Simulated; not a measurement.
# MoPd (R-3m): a series of runs

One crystal, MoPd, is run at these levels: r2SCAN; tasks: single point, equation of state.

Program: an electronic-structure code. These are calculated values, not measurements. Logs are shortened: lines on timing, memory, paths and dates and some standing lists are left out, and cuts for length are marked.

**1. The structure**

The structure is trigonal, space group R-3m (No. 166). The conventional cell has a = 2.775 Å, b = 2.775 Å, c = 13.934 Å, α = 90.00°, β = 90.00°, γ = 120.00°. Pd (site symmetry -3m) is surrounded by 6 Pd at 2.78 Å and 6 Mo at 2.82 Å. Around Mo (site symmetry -3m) lie 6 Mo at 2.78 Å and 6 Pd at 2.82 Å.

The cell comes from a database or a generator and needn't be the stable form of this composition.

**2. Single point, r2SCAN, 14.56 Å³/atom (volume scaled by 0.94)**

Contents of input.yaml:

```yaml
crystal:
  lattice:
    - [1.3593402635, 0.784815467, 4.5499533268]
    - [-1.3593402635, 0.784815467, 4.5499533268]
    - [0.0, -1.5696309341, 4.5499533268]
  atoms:
    - { symbol: Pd, position: [0.5, 0.5, 0.5] }
    - { symbol: Mo, position: [0.0, 0.0, 0.0] }
hamiltonian:
  xc: r2scan
  pseudopotentials: { kind: paw }
kpoints:
  mp_grid: { grid: [11, 11, 11] }
scf:
  occupations: { method: fermi_dirac, width: 0.05 }
output:
  forces: true
  stress: true
  eigenvalues: true
```

Potentials or basis: built-in PAW.

Command:

```console
dft run input.yaml --threads 2 --pin off --max-ram 5632MiB --backend cpu --events-out ev --progress --plain --runs-dir out
```

Log:

```text
Warning: RAYON_NUM_THREADS=2 ignored (pool sized by the plan → 2); use --threads N
basis.fft_grid_basis auto: the FFT boxes are laid along the combinations [[1, 0, -1], [0, 1, -1], [0, 0, 1]] of the cell's own vectors, 2.719, 2.719 and 4.813 Å long. The dense box has 20×20×36 points. Along the cell's own vectors, as sized, it would have 36×36×36, 3.24 times as many. Of the 12 symmetry operations that the crystal satisfies within crystal.symmetry.tolerance (time reversal apart; of a slab, those that keep its plane) the dense box along the cell's own vectors carries 12, and the one as laid loses 8 of those. basis.fft_grid_basis: typed keeps the cell's own vectors: state it where this run's energies or levels are differenced outside the engine with another run's, or held beside a run that keeps those vectors.
Engine: dft, x86_64-unknown-linux-gnu
Pseudopotentials: kind: paw
Pseudopotential: Pd, paw, valence charge 18, recommended cutoff 500 eV (meta_gga), Pd.paw
Pseudopotential: Mo, paw, valence charge 14, recommended cutoff 500 eV (meta_gga), Mo.paw
Functional definition: r2SCAN
  parameter k0 = 0.174
  parameter k1 = 0.065
  parameter a1 = 4.9479
  exchange = r2scan_x(k0 = k0, k1 = k1, a1 = a1)
  correlation = r2scan_c
Crystal: 2 atoms, lattice volume = 29.124 Å³
Basis set: ecut = 500 eV, 713 PW (Γ), FFT grids on a1−a3, a2−a3, a3, exchange–correlation on 80×80×144 points (64 copies of the dense FFT grid, shifted against one another)
Bands: 20, of which v1, the nominal top of the filled ones, is band 16 counted from 1 (15 counted from 0)
Symmetry: 12 space group operations
Space group: R-3m (ITA 166), of the structure as read, at distance tolerance 3.1e-5 Å
k-points: 146 of 1331
Non-local potential: Pd, projectors of the file, l = 0: 2, l = 1: 2, l = 2: 2, l = 3: 1
Non-local potential: Mo, projectors of the file, l = 0: 3, l = 1: 2, l = 2: 2, l = 3: 1
PAW form: soft (Blöchl's): semilocal exchange-correlation on the pseudo side does not see the compensation charge
PAW frozen core: Pd, regenerated for the run's functional (the file was generated under x = pbe(κ = 0.804, μ = 0.2195149727645171), c = pbe(β = 0.06672455060314922))
PAW frozen core: Mo, regenerated for the run's functional (the file was generated under x = pbe(κ = 0.804, μ = 0.2195149727645171), c = pbe(β = 0.06672455060314922))
PAW one-centre angular grid: Pd, 590 points (default); XC on 160 Gauss nodes
PAW one-centre angular grid: Mo, 590 points (default); XC on 160 Gauss nodes
Initial density: superposition of atomic densities (neutral atoms: chi_scale 0, normalization atom), corrected by the library's trained network
Initial wavefunctions: pseudopotential atomic-orbital guess
Functional: x = r2scan, c = r2scan; τ floored in thin density (d = 2e-4 eV/Å³)
SCF iter   1: F=—  HF=-11953.036905 eV  |F-HF|=—  |Δ(HF+E_count)|=         —  Δρ=2.55e-2  dr2=3.84e-1  dr2_τ=4.00e-2  ethr=1.77e-3  ⟨swp⟩=5.7  Hψ=12846  notcnv=0
preconditioner: auto → Kerker (q_TF=auto, 2.771 Å⁻¹)  [metal: Δε(μ)=0.029 eV  Ē_g=6.602 eV  σ=0.050 eV  W_gap=0.14  n_scr=10 (ndim 8)  ℏωp=27.5 eV  f_vac=0.000  D(μ)=2.35/eV (n_scr^D=28)]
SCF iter   2: F=—  HF=-11953.019721 eV  |F-HF|=—  |Δ(HF+E_count)|=   1.72e-2  Δρ=1.27e-2  dr2=3.36e-2  dr2_τ=1.61e-2  ethr=1.20e-3  ⟨swp⟩=2.0  Hψ=4569  notcnv=0
SCF iter   3: F=—  HF=-11953.017915 eV  |F-HF|=—  |Δ(HF+E_count)|=   1.81e-3  Δρ=4.86e-3  dr2=5.62e-3  dr2_τ=1.39e-4  ethr=1.05e-4  ⟨swp⟩=2.3  Hψ=4734  notcnv=0
SCF iter   4: F=—  HF=-11953.017345 eV  |F-HF|=—  |Δ(HF+E_count)|=   5.70e-4  Δρ=1.06e-3  dr2=1.21e-4  dr2_τ=2.29e-5  ethr=1.75e-5  ⟨swp⟩=2.4  Hψ=5105  notcnv=0
SCF iter   5: F=—  HF=-11953.017378 eV  |F-HF|=—  |Δ(HF+E_count)|=   3.29e-5  Δρ=2.69e-4  dr2=3.02e-5  dr2_τ=1.60e-6  ethr=3.78e-7  ⟨swp⟩=2.7  Hψ=5318  notcnv=0
SCF iter   6: F=—  HF=-11953.017376 eV  |F-HF|=—  |Δ(HF+E_count)|=   1.42e-6  Δρ=7.99e-5  dr2=5.07e-6  dr2_τ=1.15e-7  ethr=9.44e-8  ⟨swp⟩=1.6  Hψ=3794  notcnv=0
SCF iter   7: F=-11953.017376 eV  HF=-11953.017376 eV  |F-HF|=1.36e-8  |Δ(HF+E_count)|=   4.16e-8  Δρ=1.21e-5  dr2=3.20e-8  dr2_τ=1.84e-9  ethr=3.13e-10  ⟨swp⟩=4.3  Hψ=12197  notcnv=0
SCF 1 converged in 7 iterations: F = -11953.017376 eV  dr2 = 3.20e-8
SCF converged after 7 iterations
Free energy (F): -11953.017376 eV
Harris-Foulkes:  -11953.017376 eV  (|F-HF|=1.36e-8)
Internal energy: -11952.996603 eV  (E = F + TS)
E sigma→0 (E₀):  -11953.006990 eV
Entropy (-TS):   -0.020773 eV (-10.386 meV/atom)
Fermi energy:    21.716775 eV
--- Per-component energies (eV) ---
  E_band       = -191.399700
  E_kinetic    = 957.438721
  E_local      = -2551.729850  (includes V_loc(G=0)·N_el)
  E_nonlocal   = 359.161679
  E_hartree    = 995.918321
  E_xc         = -340.055703
  E_vxc        = -491.165552  (∫ρ·V_xc dr)
  E_paw        = -6988.729087  (= ΣΔE_a)
  E_vpaw       = -491.437112  (= ΣTr[D̂ρ^β])
  E_aug_tail   = 0.000118  (compensation charges beyond the density's cutoff)
  E_vtau       = 34.491873  (kinetic-family band-sum trace: ∫τ·v_τ [+ j·A + Jᵃ·Aᵃ] dr)
  E_ewald      = -4384.327511
  E_core_change = -0.673290  (= ΣΔE_core)
  E_smearing   = -0.020773  (= −TS)
  E_closure    = -0.000000  (closes the sum)
  Σ components = -11953.017376   (vs F -11953.017376, Δ=0.00e0)
--- Forces (eV/Å), atoms counted from 1 ---
  atom   1  Pd     0.00000000     0.00000000    -0.00000000
  atom   2  Mo     0.00000000    -0.00000000     0.00000000
  max |Σ_I F_I| component: 3.37e-29 eV/Å
--- Stress (GPa, compression-positive) ---
        9.442048       0.000000       0.000000
        0.000000       9.442048      -0.000000
        0.000000      -0.000000       9.798013
  P = ⅓ Tr σ = 9.5607 GPa (95.607 kbar)
--- Band table (eV; the first three rows and the last of 146) ---
  k-point 0: bands = ["-65.7211", "-41.3304", "-30.7651", "-30.3274", "-30.3274", "-14.7582", "-13.7877", "-13.7877", "13.7116", "15.5508", "18.0619", "18.0619", "18.7924", "19.0407", "19.0407", "21.5823", "21.5823", "22.2797", "24.6460", "24.6460"]
  k-point 1: bands = ["-65.7175", "-41.3104", "-30.7606", "-30.3578", "-30.3348", "-14.7414", "-13.9152", "-13.8161", "14.0316", "15.7968", "17.9186", "18.2454", "18.7309", "18.9660", "19.0731", "21.1486", "21.7951", "21.8243", "24.5071", "25.5432"]
  k-point 2: bands = ["-65.7077", "-41.2564", "-30.7483", "-30.4388", "-30.3546", "-14.6960", "-14.2497", "-13.8918", "14.8916", "16.3778", "17.6304", "18.0582", "18.7509", "19.1294", "19.2371", "20.4355", "21.1385", "22.5797", "24.1426", "27.1055"]
  k-point 145: bands = ["-65.7174", "-41.3126", "-30.7516", "-30.3580", "-30.3348", "-14.7692", "-13.9150", "-13.8168", "15.5100", "16.1906", "17.6017", "17.9777", "18.3743", "18.7185", "19.4866", "20.5249", "20.7774", "21.3341", "24.0387", "24.0926"]
```

Wall time 2.5 s (2 threads of Intel Xeon 6975P-C (Granite Rapids), shared host); peak memory 0.48 GiB.

What came out:

* Free energy: -11953.0174 eV
* Pressure: 9.6 GPa
* Band gap on the k mesh: none (metal or under the smearing width)

Caveat: the PAW data sets come from PBE, with cores solved anew for the run's functional, which leaves a small shift of forces and pressure.

**3. Single point, r2SCAN, 14.87 Å³/atom (volume scaled by 0.96)**

Edit input.yaml of step 2 so:

```diff
@@ -2,5 +2,5 @@
   lattice:
-    - [1.3593402635, 0.784815467, 4.5499533268]
-    - [-1.3593402635, 0.784815467, 4.5499533268]
-    - [0.0, -1.5696309341, 4.5499533268]
+    - [1.3689133977, 0.7903425186, 4.5819963073]
+    - [-1.3689133977, 0.7903425186, 4.5819963073]
+    - [0.0, -1.5806850373, 4.5819963073]
   atoms:
```

Potentials or basis: built-in PAW.

Command:

```console
dft run input.yaml --threads 2 --pin off --max-ram 5632MiB --backend cpu --events-out ev --progress --plain --runs-dir out
```

It took 2.6 s on 2 threads of Intel Xeon 6975P-C (Granite Rapids), shared host; peak memory 0.49 GiB.

It converged, with:

```
Free energy            : -11953.0432 eV
Pressure               : 3.9 GPa
Band gap on the k mesh : none (metal or under the smearing width)
```

Caveat: the PAW data sets come from PBE, with cores solved anew for the run's functional, which leaves a small shift of forces and pressure.

**4. Single point, r2SCAN, 15.18 Å³/atom (volume scaled by 0.98)**

Edit input.yaml of step 3 so:

```diff
@@ -2,5 +2,5 @@
   lattice:
-    - [1.3689133977, 0.7903425186, 4.5819963073]
-    - [-1.3689133977, 0.7903425186, 4.5819963073]
-    - [0.0, -1.5806850373, 4.5819963073]
+    - [1.3783544781, 0.7957933289, 4.6135972805]
+    - [-1.3783544781, 0.7957933289, 4.6135972805]
+    - [0.0, -1.5915866579, 4.6135972805]
   atoms:
@@ -19 +19,5 @@
   eigenvalues: true
+  write_density: true
+  write_potential: true
+  elf: true
+  volumetric_format: npy
```

Command:

```console
dft run input.yaml --threads 2 --pin off --max-ram 5632MiB --backend cpu --events-out ev --progress --plain --runs-dir out
```

Run time: 3.8 s. Hardware: 2 threads of Intel Xeon 6975P-C (Granite Rapids), shared host; peak memory 0.52 GiB.

Results (log left out):

```yaml
Free_energy: -11953.0484 eV
Pressure: -1.1 GPa
Band_gap_on_the_k_mesh: none (metal or under the smearing width)
```

Caveat: the PAW data sets come from PBE, with cores solved anew for the run's functional, which leaves a small shift of forces and pressure.

**5. Single point, r2SCAN, 15.49 Å³/atom**

Contents of input.yaml:

```yaml
crystal:
  lattice:
    - [1.3876679665, 0.801170474, 4.6447711807]
    - [-1.3876679665, 0.801170474, 4.6447711807]
    - [0.0, -1.602340948, 4.6447711807]
  atoms:
    - { symbol: Pd, position: [0.5, 0.5, 0.5] }
    - { symbol: Mo, position: [0.0, 0.0, 0.0] }
hamiltonian:
  xc: r2scan
  pseudopotentials: { kind: paw }
kpoints:
  mp_grid: { grid: [11, 11, 11] }
scf:
  occupations: { method: fermi_dirac, width: 0.05 }
output:
  forces: true
  stress: true
  eigenvalues: true
```

Command:

```console
dft run input.yaml --threads 2 --pin off --max-ram 5632MiB --backend cpu --events-out ev --progress --plain --runs-dir out
```

Wall time 2.6 s (2 threads of Intel Xeon 6975P-C (Granite Rapids), shared host); peak memory 0.51 GiB.

Results (log left out):

```yaml
Free_energy: -11953.0353 eV
Pressure: -5.6 GPa
Band_gap_on_the_k_mesh: none (metal or under the smearing width)
```

Caveat: the PAW data sets come from PBE, with cores solved anew for the run's functional, which leaves a small shift of forces and pressure.

**6. Single point, r2SCAN, 15.80 Å³/atom (volume scaled by 1.02)**

Edit input.yaml of step 5 so:

```diff
@@ -2,5 +2,5 @@
   lattice:
-    - [1.3876679665, 0.801170474, 4.6447711807]
-    - [-1.3876679665, 0.801170474, 4.6447711807]
-    - [0.0, -1.602340948, 4.6447711807]
+    - [1.3968580884, 0.8064763934, 4.6755321512]
+    - [-1.3968580884, 0.8064763934, 4.6755321512]
+    - [0.0, -1.6129527867, 4.6755321512]
   atoms:
```

Potentials or basis: built-in PAW.

Command:

```console
dft run input.yaml --threads 2 --pin off --max-ram 5632MiB --backend cpu --events-out ev --progress --plain --runs-dir out
```

Wall time 2.7 s (2 threads of Intel Xeon 6975P-C (Granite Rapids), shared host); peak memory 0.53 GiB.

The run converged. Its results:

| Quantity | Value |
| --- | --- |
| Free energy | -11953.0059 eV |
| Pressure | -9.5 GPa |
| Band gap on the k mesh | none (metal or under the smearing width) |

Caveat: the PAW data sets come from PBE, with cores solved anew for the run's functional, which leaves a small shift of forces and pressure.

**7. Single point, r2SCAN, 16.11 Å³/atom (volume scaled by 1.04)**

Edit input.yaml of step 6 so:

```diff
@@ -2,5 +2,5 @@
   lattice:
-    - [1.3968580884, 0.8064763934, 4.6755321512]
-    - [-1.3968580884, 0.8064763934, 4.6755321512]
-    - [0.0, -1.6129527867, 4.6755321512]
+    - [1.4059288496, 0.8117133998, 4.7058936003]
+    - [-1.4059288496, 0.8117133998, 4.7058936003]
+    - [0.0, -1.6234267996, 4.7058936003]
   atoms:
```

Command:

```console
dft run input.yaml --threads 2 --pin off --max-ram 5632MiB --backend cpu --events-out ev --progress --plain --runs-dir out
```

It took 2.7 s on 2 threads of Intel Xeon 6975P-C (Granite Rapids), shared host; peak memory 0.54 GiB.

Results (log left out):

* Free energy: -11952.9621 eV
* Pressure: -13.1 GPa
* Band gap on the k mesh: none (metal or under the smearing width)

Caveat: the PAW data sets come from PBE, with cores solved anew for the run's functional, which leaves a small shift of forces and pressure.

**8. Single point, r2SCAN, 16.42 Å³/atom (volume scaled by 1.06)**

Edit input.yaml of step 7 so:

```diff
@@ -2,5 +2,5 @@
   lattice:
-    - [1.4059288496, 0.8117133998, 4.7058936003]
-    - [-1.4059288496, 0.8117133998, 4.7058936003]
-    - [0.0, -1.6234267996, 4.7058936003]
+    - [1.4148840519, 0.8168836882, 4.7358682531]
+    - [-1.4148840519, 0.8168836882, 4.7358682531]
+    - [0.0, -1.6337673765, 4.7358682531]
   atoms:
@@ -19 +19,5 @@
   eigenvalues: true
+  write_density: true
+  write_potential: true
+  elf: true
+  volumetric_format: npy
```

Command:

```console
dft run input.yaml --threads 2 --pin off --max-ram 5632MiB --backend cpu --events-out ev --progress --plain --runs-dir out
```

Wall time 3.6 s (2 threads of Intel Xeon 6975P-C (Granite Rapids), shared host); peak memory 0.55 GiB.

It converged, with:

```yaml
Free_energy: -11952.9054 eV
Pressure: -16.2 GPa
Band_gap_on_the_k_mesh: none (metal or under the smearing width)
```

Caveat: the PAW data sets come from PBE, with cores solved anew for the run's functional, which leaves a small shift of forces and pressure.

**9. Equation of state, r2SCAN**

Potentials or basis: built-in PAW.

This step only gathers the single runs of the series.

What came out:

| Item | Value |
| --- | --- |
| Equilibrium volume | 15.11 Å³/atom |
| Bulk modulus at fixed shape and positions | 237 GPa |
| Pressure derivative of the bulk modulus | 4.8 |

Energy against volume, from the lowest point:
```tsv
volume (Å³/atom)	energy (meV/atom)
14.562	15.52
14.872	2.61
15.182	0.00
15.492	6.56
15.801	21.26
16.111	43.17
16.421	71.51
```

Caveat: the cell was scaled at fixed shape and fractional positions, which overstates the stiffness of a crystal with free parameters, most of all of layers and chains; the PAW data sets were made with another functional, which shifts forces and pressure a little.
